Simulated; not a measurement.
This script for a comparison of functionals at one structure of SrAlH3, space group Pm-3m with the program through its Python package holds a mistake.

Script `xc_sralh3.py`:
```python
import csv

import dft


def main() -> None:
    sralh3 = (
        dft.Lattice.of((4.585462, 0.0, 0.0), (0.0, 4.585462, 0.0), (0.0, 0.0, 4.585462))
        .atom("Sr", (0.5, 0.5, 0.5))
        .atom("Al", (0.0, 0.0, 0.0))
        .atom("H", (0.0, 0.5, 0.5))
        .atom("H", (0.5, 0.5, 0.0))
        .atom("H", (0.5, 0.0, 0.5))
    )

    job = (
        sralh3.calculation()
        .kpoints(6, 6, 6, center="gamma")
        .occupations(dft.OccupationsMethod.GAUSSIAN, width=0.05)
        .basis(60)
        .scf(tolerance=1e-10, max_iterations=50)
        .forces()
        .stress()
    )

    rows = []
    for value in ["rpbe", "revpbe", "r2scan", "blyp", "pbesol"]:
        data = job.functional(value).run().report
        rows.append((value, data["free_energy_ev"] / len(data["lattice"]["sites"]), data["n_iterations"], sum(data["stress_gpa"][i][i] for i in range(3)) / 3, max(abs(f) for row in data["forces_ev_ang"] for f in row), data["n_kpoints"]))

    with open("xc.csv", "w", newline="") as handle:
        writer = csv.writer(handle)
        writer.writerow(["functional", "F/atom (eV)", "iterations", "P (GPa)", "max component (eV/A)", "k-points"])
        writer.writerows([round(v, 5) if isinstance(v, float) else v for v in row] for row in rows)
    print(open("xc.csv").read())


if __name__ == "__main__":
    main()
```

```console
$ python xc_sralh3.py
DeckWarning: basis.ecutwfc = 60 eV is below the records' recommended 420 eV, and the density's cutoff is lower with it unless basis.ecutrho_ratio is high enough to keep the records' density cutoff: compare with a run at a higher cutoff
DeckWarning: basis.ecutwfc = 60 eV is below the records' recommended 500 eV, and the density's cutoff is lower with it unless basis.ecutrho_ratio is high enough to keep the records' density cutoff: compare with a run at a higher cutoff
functional,F/atom (eV),iterations,P (GPa),max component (eV/A),k-points
rpbe,-816.34225,14,-0.67635,0.0,20
revpbe,-815.766,12,-1.00021,0.0,20
r2scan,-816.86843,8,-1.17767,0.0,20
blyp,-817.3293,12,0.5675,0.0,20
pbesol,-801.21124,9,-3.5393,0.0,20
```
(Warnings from the package without file and line.)

No error stopped it. What is wrong with the input all the same?

The fault: the plane-wave cutoff is far below what the potentials need. Mended:

```diff
--- before
+++ after
@@ -19,3 +19,3 @@
         .occupations(dft.OccupationsMethod.GAUSSIAN, width=0.05)
-        .basis(60)
+        .basis(38 * dft.Ry)
         .scf(tolerance=1e-10, max_iterations=50)
```

The mended script runs so:

```console
$ python xc_sralh3.py
functional,F/atom (eV),iterations,P (GPa),max component (eV/A),k-points
rpbe,-827.54627,8,1.21176,0.0,20
revpbe,-826.97851,8,0.92162,0.0,20
r2scan,-828.35683,9,0.23408,0.0,20
blyp,-828.82731,8,1.94251,0.0,20
pbesol,-812.40746,8,-1.35779,0.0,20
```

Notes:
- BLYP can be off by several per cent in the lattices of metals, and by several GPa in the pressure at a fixed cell.
- Forces vanish by symmetry here and test nothing.
- Pressure is positive in compression.
- This cell is a computed structure, which may not be the phase found in nature.
- Total energies of different functionals can't be compared; pressures, moments and gaps at this one structure can.
- Finished in 14 s on 1 thread of Arm Neoverse V2, with other jobs on the host, peak memory 0.58 GiB.
